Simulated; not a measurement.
# Na2Au: further runs on the relaxed cell, part 3 of 4

This session takes Na2Au and sets out to relax it again with other functionals.

DFT PBE, scalar-relativistic, plane waves, PAW. Earlier steps stand in the parts before. Steps at another level of theory say so in their titles or inputs.

### Step 4. The cell under LDA

input.yaml reads:

```yaml
crystal:
  lattice:
    - [-3.6813529044, 3.6813529044, 2.8524731861]
    - [3.6813529044, -3.6813529044, 2.8524731861]
    - [3.6813529044, 3.6813529044, -2.8524731861]
  atoms:
    - { symbol: Na, position: [0.6725953766, 0.1725953766, 0.8451907532] }
    - { symbol: Na, position: [0.1725953766, 0.3274046234, 0.5] }
    - { symbol: Na, position: [0.3274046234, 0.8274046234, 0.1548092468] }
    - { symbol: Na, position: [0.8274046234, 0.6725953766, 0.5] }
    - { symbol: Au, position: [0.25, 0.25, 0.0] }
    - { symbol: Au, position: [0.75, 0.75, 0.0] }
basis:
  ecutwfc: 420
kpoints:
  mp_grid: { grid: [8, 8, 8] }
hamiltonian:
  xc: lda
scf:
  occupations: { method: gaussian, width: 0.1 }
output:
  forces: true
  stress: true
  eigenvalues: true
relax:
  adjacent_minimum: "off"
  f_tol: 0.005
  max_steps: 50
  cell: { stress_tol: 0.05 }
```

Launch:

```bash
> dft run input.yaml --threads 2 --pin off --max-ram 5120MiB --backend cpu --events-out ev --progress --plain --runs-dir out
```

The program printed:

```text
Warning: RAYON_NUM_THREADS=2 ignored (pool sized by the plan → 2); use --threads N
Engine: dft, x86_64-unknown-linux-gnu
Pseudopotentials: kind: paw
Pseudopotential: Na, paw, valence charge 9, recommended cutoff 420 eV (normal), Na.paw
Pseudopotential: Au, paw, valence charge 19, recommended cutoff 420 eV (normal), Au.paw
Functional definition: SPW92
  exchange = slater_x
  correlation = pw_c
Crystal: 6 atoms, lattice volume = 154.631 Å³
Basis set: ecut = 420 eV, 3017 PW (Γ)
Bands: 45, of which v1, the nominal top of the filled ones, is band 37 counted from 1 (36 counted from 0)
Symmetry: 16 space group operations
Space group: I4/mcm (ITA 140), of the structure as read, at distance tolerance 5.4e-5 Å
k-points: 59 of 512
Non-local potential: Na, projectors of the file, l = 0: 3, l = 1: 2, l = 2: 1
Non-local potential: Au, projectors of the file, l = 0: 3, l = 1: 2, l = 2: 2, l = 3: 1
PAW form: soft (Blöchl's): semilocal exchange-correlation on the pseudo side does not see the compensation charge
PAW frozen core: Na, regenerated for the run's functional, and the local potential with it (the file was generated under x = pbe(κ = 0.804, μ = 0.2195149727645171), c = pbe(β = 0.06672455060314922))
PAW frozen core: Au, regenerated for the run's functional, and the local potential with it (the file was generated under x = pbe(κ = 0.804, μ = 0.2195149727645171), c = pbe(β = 0.06672455060314922))
PAW one-centre angular grid: Na, 110 points (default); XC on 64 Gauss nodes
PAW one-centre angular grid: Au, 590 points (default); XC on 64 Gauss nodes
Initial density: superposition of atomic densities (neutral atoms: chi_scale 0, normalization atom), corrected by the library's trained network
Initial wavefunctions: pseudopotential atomic-orbital guess
Functional: x = slater, c = lda
SCF iter   1: F=—  HF=-31597.671422 eV  |F-HF|=—  |Δ(HF+E_count)|=         —  Δρ=6.38e-3  dr2=3.63e-2  ethr=1.77e-3  ⟨swp⟩=7.6  Hψ=10037  notcnv=0  defer=12
preconditioner: auto → Kerker (q_TF=auto, 2.413 Å⁻¹)  [metal: Δε(μ)=0.026 eV  Ē_g=6.953 eV  σ=0.100 eV  W_gap=0.14  n_scr=34 (ndim 8)  ℏωp=15.2 eV  f_vac=0.000  D(μ)=1.95/eV (n_scr^D=12)]
SCF iter   2: F=—  HF=-31597.655585 eV  |F-HF|=—  |Δ(HF+E_count)|=   1.58e-2  Δρ=2.37e-3  dr2=1.26e-2  ethr=4.91e-5  ⟨swp⟩=2.0  Hψ=4095  notcnv=0  defer=13
SCF iter   3: F=—  HF=-31597.653185 eV  |F-HF|=—  |Δ(HF+E_count)|=   2.40e-3  Δρ=9.02e-4  dr2=5.26e-3  ethr=1.70e-5  ⟨swp⟩=1.9  Hψ=3826  notcnv=0  defer=13
SCF iter   4: F=—  HF=-31597.651784 eV  |F-HF|=—  |Δ(HF+E_count)|=   1.40e-3  Δρ=3.93e-4  dr2=4.61e-4  ethr=7.11e-6  ⟨swp⟩=2.0  Hψ=2780  notcnv=0  defer=13
SCF iter   5: F=—  HF=-31597.651656 eV  |F-HF|=—  |Δ(HF+E_count)|=   1.28e-4  Δρ=1.44e-4  dr2=4.65e-5  ethr=6.22e-7  ⟨swp⟩=2.0  Hψ=3315  notcnv=0  defer=13
SCF iter   6: F=—  HF=-31597.651656 eV  |F-HF|=—  |Δ(HF+E_count)|=   8.63e-7  Δρ=3.87e-5  dr2=4.73e-6  ethr=6.28e-8  ⟨swp⟩=2.1  Hψ=3090  notcnv=0  defer=13
SCF iter   7: F=—  HF=-31597.651657 eV  |F-HF|=—  |Δ(HF+E_count)|=   1.22e-7  Δρ=1.26e-5  dr2=4.51e-7  ethr=6.39e-9  ⟨swp⟩=2.0  Hψ=3147  notcnv=0  defer=13
SCF iter   8: F=-31597.651657 eV  HF=-31597.651657 eV  |F-HF|=5.54e-9  |Δ(HF+E_count)|=   4.98e-8  Δρ=3.71e-6  dr2=3.11e-8  ethr=1.35e-10  ⟨swp⟩=9.4  Hψ=10851  notcnv=0
SCF 1 converged in 8 iterations: F = -31597.651657 eV  dr2 = 3.11e-8
relax step   1: F+E_penalty+E_count = -31597.65165659 eV  Δ(F+E_penalty+E_count) = +0.000e0 eV  max|allowed force component| = 7.202e-2 eV/Å  Δτ_max = 0.0000 Å  P = -3.013 GPa  Ω = 154.631 Å³  (8 SCF iters, dr2 threshold 1.00e-7 eV, accepted)
Crystal: 6 atoms, lattice volume = 143.499 Å³
Basis set: ecut = 420 eV, 2817 PW (Γ)
Initial density: handed on by an earlier stage of this run
Initial wavefunctions: those handed on with the density
iter 1 solved again at ethr=4.25e-4 eV; its pass at ethr=3.10e-3 eV (dr2=3.15e-1 eV) is discarded
SCF iter   1: F=—  HF=-31597.887042 eV  |F-HF|=—  |Δ(HF+E_count)|=         —  Δρ=9.71e-3  dr2=3.21e-1  ethr=4.25e-4  ⟨swp⟩=1.3  Hψ=11549  notcnv=0
preconditioner: auto → LDOS  [metal: Δε(μ)=0.004 eV  Ē_g=6.975 eV  σ=0.100 eV  W_gap=0.02  n_scr=34 (ndim 8)  ℏωp=15.8 eV  f_vac=0.012  D(μ)=2.70/eV (n_scr^D=16)  β→1.0]
SCF iter   2: F=—  HF=-31597.831539 eV  |F-HF|=—  |Δ(HF+E_count)|=   5.55e-2  Δρ=8.26e-3  dr2=8.92e-2  ethr=4.25e-4  ⟨swp⟩=2.4  Hψ=3917  notcnv=0
SCF iter   3: F=—  HF=-31597.808245 eV  |F-HF|=—  |Δ(HF+E_count)|=   2.33e-2  Δρ=2.13e-3  dr2=9.16e-3  ethr=1.21e-4  ⟨swp⟩=2.1  Hψ=5470  notcnv=0  defer=89
SCF iter   4: F=—  HF=-31597.805925 eV  |F-HF|=—  |Δ(HF+E_count)|=   2.32e-3  Δρ=3.66e-4  dr2=3.57e-4  ethr=1.24e-5  ⟨swp⟩=2.0  Hψ=3204  notcnv=0  defer=89
SCF iter   5: F=—  HF=-31597.805841 eV  |F-HF|=—  |Δ(HF+E_count)|=   8.33e-5  Δρ=9.25e-5  dr2=1.27e-5  ethr=4.82e-7  ⟨swp⟩=2.7  Hψ=4095  notcnv=0  defer=89
SCF iter   6: F=-31597.805838 eV  HF=-31597.805838 eV  |F-HF|=9.29e-8  |Δ(HF+E_count)|=   3.15e-6  Δρ=2.16e-5  dr2=4.85e-7  ethr=8.11e-10  ⟨swp⟩=7.6  Hψ=13532  notcnv=0
SCF 2 converged in 6 iterations: F = -31597.805838 eV  dr2 = 4.85e-7
relax step   2: F+E_penalty+E_count = -31597.80583844 eV  Δ(F+E_penalty+E_count) = -1.542e-1 eV  max|allowed force component| = 1.906e-2 eV/Å  Δτ_max = 0.0010 Å  P = -0.995 GPa  Ω = 143.499 Å³  energy of the carried Pulay correction = +5.726e-4 eV  (6 SCF iters, dr2 threshold 6.00e-7 eV, accepted)
Crystal: 6 atoms, lattice volume = 138.195 Å³
Basis set: ecut = 420 eV, 2701 PW (Γ)
iter 1 solved again at ethr=8.64e-5 eV; its pass at ethr=3.10e-3 eV (dr2=6.40e-2 eV) is discarded
SCF iter   1: F=—  HF=-31597.838848 eV  |F-HF|=—  |Δ(HF+E_count)|=         —  Δρ=4.43e-3  dr2=6.58e-2  ethr=8.64e-5  ⟨swp⟩=1.3  Hψ=11357  notcnv=0
preconditioner: auto → Kerker (q_TF=auto, 2.459 Å⁻¹)  [metal: Δε(μ)=0.019 eV  Ē_g=7.298 eV  σ=0.100 eV  W_gap=0.11  n_scr=34 (ndim 8)  ℏωp=16.1 eV  f_vac=0.009  D(μ)=2.44/eV (n_scr^D=16)]
SCF iter   2: F=—  HF=-31597.825367 eV  |F-HF|=—  |Δ(HF+E_count)|=   1.35e-2  Δρ=1.90e-3  dr2=1.39e-2  ethr=8.64e-5  ⟨swp⟩=2.0  Hψ=2978  notcnv=0
SCF iter   3: F=—  HF=-31597.821964 eV  |F-HF|=—  |Δ(HF+E_count)|=   3.40e-3  Δρ=7.85e-4  dr2=2.08e-3  ethr=1.87e-5  ⟨swp⟩=2.0  Hψ=3116  notcnv=0
SCF iter   4: F=—  HF=-31597.821268 eV  |F-HF|=—  |Δ(HF+E_count)|=   6.96e-4  Δρ=1.88e-4  dr2=8.65e-5  ethr=2.81e-6  ⟨swp⟩=2.0  Hψ=3480  notcnv=0
SCF iter   5: F=—  HF=-31597.821247 eV  |F-HF|=—  |Δ(HF+E_count)|=   2.11e-5  Δρ=4.10e-5  dr2=2.98e-6  ethr=1.17e-7  ⟨swp⟩=2.0  Hψ=2826  notcnv=0
SCF iter   6: F=-31597.821247 eV  HF=-31597.821247 eV  |F-HF|=3.65e-8  |Δ(HF+E_count)|=   2.21e-7  Δρ=1.26e-5  dr2=1.58e-7  ethr=8.11e-10  ⟨swp⟩=6.7  Hψ=11074  notcnv=0
SCF 3 converged in 6 iterations: F = -31597.821247 eV  dr2 = 1.58e-7
relax step   3: F+E_penalty+E_count = -31597.82124706 eV  Δ(F+E_penalty+E_count) = -1.541e-2 eV  max|allowed force component| = 5.888e-3 eV/Å  Δτ_max = 0.0017 Å  P = +0.200 GPa  Ω = 138.195 Å³  energy of the carried Pulay correction = +8.607e-4 eV  (6 SCF iters, dr2 threshold 6.00e-7 eV, accepted)
Crystal: 6 atoms, lattice volume = 138.645 Å³
iter 1 solved again at ethr=1.74e-6 eV; its pass at ethr=3.10e-3 eV (dr2=1.29e-3 eV) is discarded
SCF iter   1: F=—  HF=-31597.822621 eV  |F-HF|=—  |Δ(HF+E_count)|=         —  Δρ=6.32e-4  dr2=9.48e-4  ethr=1.74e-6  ⟨swp⟩=2.1  Hψ=11161  notcnv=0
preconditioner: auto → LDOS  [metal: Δε(μ)=0.006 eV  Ē_g=7.426 eV  σ=0.100 eV  W_gap=0.03  n_scr=34 (ndim 8)  ℏωp=16.1 eV  f_vac=0.014  D(μ)=2.12/eV (n_scr^D=12)  β→1.0]
SCF iter   2: F=—  HF=-31597.822501 eV  |F-HF|=—  |Δ(HF+E_count)|=   1.20e-4  Δρ=5.82e-4  dr2=5.08e-4  ethr=1.28e-6  ⟨swp⟩=2.0  Hψ=4579  notcnv=0
SCF iter   3: F=—  HF=-31597.822365 eV  |F-HF|=—  |Δ(HF+E_count)|=   1.36e-4  Δρ=1.21e-4  dr2=2.85e-5  ethr=6.86e-7  ⟨swp⟩=2.0  Hψ=4644  notcnv=0
SCF iter   4: F=—  HF=-31597.822358 eV  |F-HF|=—  |Δ(HF+E_count)|=   7.07e-6  Δρ=1.82e-5  dr2=8.44e-7  ethr=3.85e-8  ⟨swp⟩=2.0  Hψ=3330  notcnv=0
SCF iter   5: F=-31597.822358 eV  HF=-31597.822358 eV  |F-HF|=1.29e-8  |Δ(HF+E_count)|=   1.66e-7  Δρ=4.56e-6  dr2=2.33e-8  ethr=8.11e-10  ⟨swp⟩=5.5  Hψ=9591  notcnv=0
SCF 4 converged in 5 iterations: F = -31597.822358 eV  dr2 = 2.33e-8
relax step   4: F+E_penalty+E_count = -31597.82235815 eV  Δ(F+E_penalty+E_count) = -1.111e-3 eV  max|allowed force component| = 1.030e-4 eV/Å  Δτ_max = 0.0012 Å  P = +0.007 GPa  Ω = 138.645 Å³  energy of the carried Pulay correction = +8.359e-4 eV  (5 SCF iters, dr2 threshold 6.00e-7 eV, accepted)
Initial wavefunctions: pseudopotential atomic-orbital guess (no wavefunctions were taken with the density)
iter 1 solved again at ethr=9.24e-8 eV; its pass at ethr=3.10e-3 eV (dr2=6.84e-5 eV) is discarded
SCF iter   1: F=—  HF=-31597.821209 eV  |F-HF|=—  |Δ(HF+E_count)|=         —  Δρ=1.23e-4  dr2=2.96e-6  ethr=9.24e-8  ⟨swp⟩=3.1  Hψ=16188  notcnv=0
preconditioner: auto → Kerker (q_TF=auto, 2.457 Å⁻¹)  [metal: Δε(μ)=0.001 eV  Ē_g=7.411 eV  σ=0.100 eV  W_gap=0.00  n_scr=34 (ndim 8)  ℏωp=16.1 eV  f_vac=0.008  D(μ)=2.15/eV (n_scr^D=12)]
SCF iter   2: F=—  HF=-31597.821213 eV  |F-HF|=—  |Δ(HF+E_count)|=   3.09e-6  Δρ=6.20e-5  dr2=6.73e-7  ethr=4.00e-9  ⟨swp⟩=2.6  Hψ=4679  notcnv=0
SCF iter   3: F=—  HF=-31597.821213 eV  |F-HF|=—  |Δ(HF+E_count)|=   2.14e-7  Δρ=8.65e-6  dr2=1.61e-8  ethr=9.09e-10  ⟨swp⟩=3.0  Hψ=4738  notcnv=0
SCF iter   4: F=—  HF=-31597.821213 eV  |F-HF|=—  |Δ(HF+E_count)|=   6.94e-9  Δρ=7.91e-7  dr2=1.40e-9  ethr=2.18e-11  ⟨swp⟩=2.5  Hψ=3950  notcnv=0
SCF iter   5: F=—  HF=-31597.821213 eV  |F-HF|=—  |Δ(HF+E_count)|=  2.69e-10  Δρ=2.34e-7  dr2=1.49e-10  ethr=1.89e-12  ⟨swp⟩=2.0  Hψ=3282  notcnv=0
SCF iter   6: F=-31597.821213 eV  HF=-31597.821213 eV  |F-HF|=7.28e-12  |Δ(HF+E_count)|=  1.46e-11  Δρ=5.89e-8  dr2=1.03e-11  ethr=1.00e-12  ⟨swp⟩=5.2  Hψ=8942  notcnv=0
SCF 5 converged in 6 iterations: F = -31597.821213 eV  dr2 = 1.03e-11
relax step   5: F+E_penalty+E_count = -31597.82121278 eV  Δ(F+E_penalty+E_count) = +1.145e-3 eV  max|allowed force component| = 1.384e-4 eV/Å  Δτ_max = 0.0000 Å  P = +0.012 GPa  Ω = 138.645 Å³  stress off target by 3.93e-2 GPa  SCF on the basis re-selected at this cell (its energy is not comparable with the rows above)  (6 SCF iters)
basis re-selected at this cell: Δ(F+E_penalty+E_count) = +1.145e-3 eV, ΔP = +0.005 GPa vs the last step (what re-selecting the basis moved, of the pressure what is left beyond the Pulay correction that the steps carried, after the strain that the cell walked since its last selection, with what the two solves' SCF thresholds leave and, on support functions, any second-order correction that the steps lacked; it is no measure of the basis error at this ecutwfc). This SCF's stress stands 3.93e-2 GPa from its target on what of the cell is left free (relax.cell.stress_tol is 5.00e-2 GPa) and its largest allowed force component is 1.38e-4 eV/Å (relax.f_tol is 5.00e-3 eV/Å): within both
SCF converged after 6 iterations
Free energy (F): -31597.821213 eV
Harris-Foulkes:  -31597.821213 eV  (|F-HF|=7.28e-12)
Internal energy: -31597.810470 eV  (E = F + TS)
E sigma→0 (E₀):  -31597.815841 eV
Entropy (-TS):   -0.010743 eV (-1.790 meV/atom)
Fermi energy:    7.184317 eV
--- Per-component energies (eV) ---
  E_band       = -1675.038279
  E_kinetic    = 1696.690969
  E_local      = -11223.482961  (includes V_loc(G=0)·N_el)
  E_nonlocal   = 626.212733
  E_hartree    = 4435.408190
  E_xc         = -606.785331
  E_vxc        = -749.568419  (∫ρ·V_xc dr)
  E_paw        = -19824.681027  (= ΣΔE_a)
  E_vpaw       = -895.709285  (= ΣTr[D̂ρ^β])
  E_aug_tail   = 0.002524  (compensation charges beyond the density's cutoff)
  E_ewald      = -6702.784563
  E_core_change = 1.608995  (= ΣΔE_core)
  E_smearing   = -0.010743  (= −TS)
  E_closure    = 0.000000  (closes the sum)
  Σ components = -31597.821213   (vs F -31597.821213, Δ=0.00e0)
--- Forces (eV/Å), atoms counted from 1 ---
  atom   1  Na    -0.00013839    -0.00013839     0.00000000
  atom   2  Na     0.00013839    -0.00013839     0.00000000
  atom   3  Na     0.00013839     0.00013839     0.00000000
  atom   4  Na    -0.00013839     0.00013839     0.00000000
  atom   5  Au     0.00000000     0.00000000     0.00000000
  atom   6  Au     0.00000000     0.00000000     0.00000000
  max |Σ_I F_I| component: 5.20e-18 eV/Å
--- Stress (GPa, compression-positive) ---
       -0.001581       0.000000       0.000000
        0.000000      -0.001581       0.000000
        0.000000      -0.000000       0.039320
  P = ⅓ Tr σ = 0.0121 GPa (0.121 kbar)
--- Band table (eV; the first three rows and the last of 59) ---
  k-point 0: bands = ["-98.5149", "-98.5062", "-49.9355", "-49.8144", "-49.8144", "-49.7959", "-49.7959", "-49.7283", "-44.6641", "-44.6607", "-44.6546", "-44.6546", "-17.2354", "-17.2354", "-17.2250", "-17.2175", "-17.1882", "-17.1882", "-17.1742", "-17.1529", "-17.1429", "-17.1429", "-17.1368", "-17.1296", "0.3545", "1.9380", "2.0426", "2.0426", "2.6830", "2.9507", "3.3096", "3.3561", "3.8669", "4.2855", "4.2855", "7.9886", "7.9886", "8.0788", "8.5284", "9.4317", "9.9669", "9.9669", "10.5771", "11.2725", "12.6450"]
  k-point 1: bands = ["-98.5149", "-98.5062", "-49.9355", "-49.8144", "-49.8144", "-49.7959", "-49.7959", "-49.7283", "-44.6639", "-44.6608", "-44.6547", "-44.6546", "-17.2361", "-17.2356", "-17.2237", "-17.2179", "-17.1882", "-17.1878", "-17.1730", "-17.1534", "-17.1443", "-17.1436", "-17.1364", "-17.1297", "0.3834", "1.9906", "2.0396", "2.0554", "2.6989", "2.9370", "3.3148", "3.3465", "3.8444", "4.2855", "4.2857", "6.9306", "8.0709", "8.4456", "8.9138", "9.2448", "9.7117", "10.3766", "10.8075", "11.6854", "12.3814"]
  k-point 2: bands = ["-98.5149", "-98.5062", "-49.9355", "-49.8145", "-49.8144", "-49.7959", "-49.7958", "-49.7283", "-44.6634", "-44.6609", "-44.6550", "-44.6546", "-17.2377", "-17.2361", "-17.2218", "-17.2166", "-17.1896", "-17.1869", "-17.1698", "-17.1551", "-17.1474", "-17.1453", "-17.1354", "-17.1302", "0.4510", "2.0326", "2.0870", "2.1395", "2.7546", "2.9046", "3.3208", "3.3273", "3.7953", "4.2854", "4.2861", "5.8554", "8.1987", "8.3518", "9.0568", "9.3296", "9.4574", "11.1214", "11.1952", "11.9968", "12.3242"]
  k-point 58: bands = ["-98.5149", "-98.5062", "-49.9356", "-49.8145", "-49.8145", "-49.7958", "-49.7958", "-49.7283", "-44.6612", "-44.6612", "-44.6558", "-44.6554", "-17.2544", "-17.2238", "-17.2202", "-17.2004", "-17.2004", "-17.1891", "-17.1675", "-17.1613", "-17.1613", "-17.1358", "-17.1358", "-17.1301", "0.6431", "2.1204", "2.1204", "2.6809", "2.9709", "3.1126", "3.2368", "3.3662", "3.5367", "4.2863", "4.2863", "5.7442", "5.7442", "7.2326", "7.2790", "8.3100", "12.1157", "12.1157", "12.7164", "13.0044", "14.5011"]
--- Relaxed structure (4 steps of the walk, 4 accepted, 1 SCFs on fresh bases) ---
  F+E_penalty+E_count = -31597.82121278 eV   max|allowed force component| = 1.384e-4 eV/Å   (the final SCF, on the basis selected at the relaxed cell)
  cell:  # Å, volume = 138.6452 Å³
    - [-3.5561796579584306, 3.5561796579584306, 2.74079996949055]
    - [3.5561796579584306, -3.5561796579584306, 2.74079996949055]
    - [3.5561796579584306, 3.5561796579584306, -2.74079996949055]
  atoms:
    - { symbol: Na, position: [0.6724106612123398, 0.1724106612123397, 0.8448213224246796] }
    - { symbol: Na, position: [0.1724106612123397, 0.3275893387876604, 0.5000000000000001] }
    - { symbol: Na, position: [0.32758933878766033, 0.8275893387876604, 0.15517867757532072] }
    - { symbol: Na, position: [0.8275893387876605, 0.6724106612123398, 0.5000000000000001] }
    - { symbol: Au, position: [0.25, 0.25, -4.908531368045117e-21] }
    - { symbol: Au, position: [0.7500000000000001, 0.7500000000000001, -4.908531368045135e-21] }
```

Wall time 93 s (2 threads of AMD EPYC (Zen 3), shared host); peak memory 0.61 GiB.

Step by step:

| step | E - E(step 1) (eV/cell) | largest force component (eV/Å) | pressure (GPa) | volume (Å³) |
| --- | --- | --- | --- | --- |
| 1 | 0.0000 | 0.0720 | -3.01 | 154.63 |
| 2 | -0.1542 | 0.0191 | -0.99 | 143.50 |
| 3 | -0.1696 | 0.0059 | 0.20 | 138.20 |
| 4 | -0.1707 | 0.0001 | 0.01 | 138.65 |
| 5 | -0.1696 | 0.0001 | 0.01 | 138.65 |

Step 1 is the start. Step 5 repeats the geometry before it on a plane-wave basis chosen anew for that cell, so its energy need not be comparable with the rows above.

Lengths and angles in the start's conventional setting:

|  | before | after | change |
| --- | --- | --- | --- |
| a (Å) | 7.363 | 7.112 | -3.4 % |
| b (Å) | 7.363 | 7.112 | -3.4 % |
| c (Å) | 5.705 | 5.482 | -3.9 % |
| volume (Å³/atom) | 25.77 | 23.11 | -10.3 % |
| shortest distance (Å) | 2.852 | 2.741 | -3.9 % |
| space group (0.01 Å) | I4/mcm | I4/mcm | same |

The run keeps the 16 symmetry operations of the start, so it could not have lowered the symmetry.

(Part 3 of 4 ends here.)
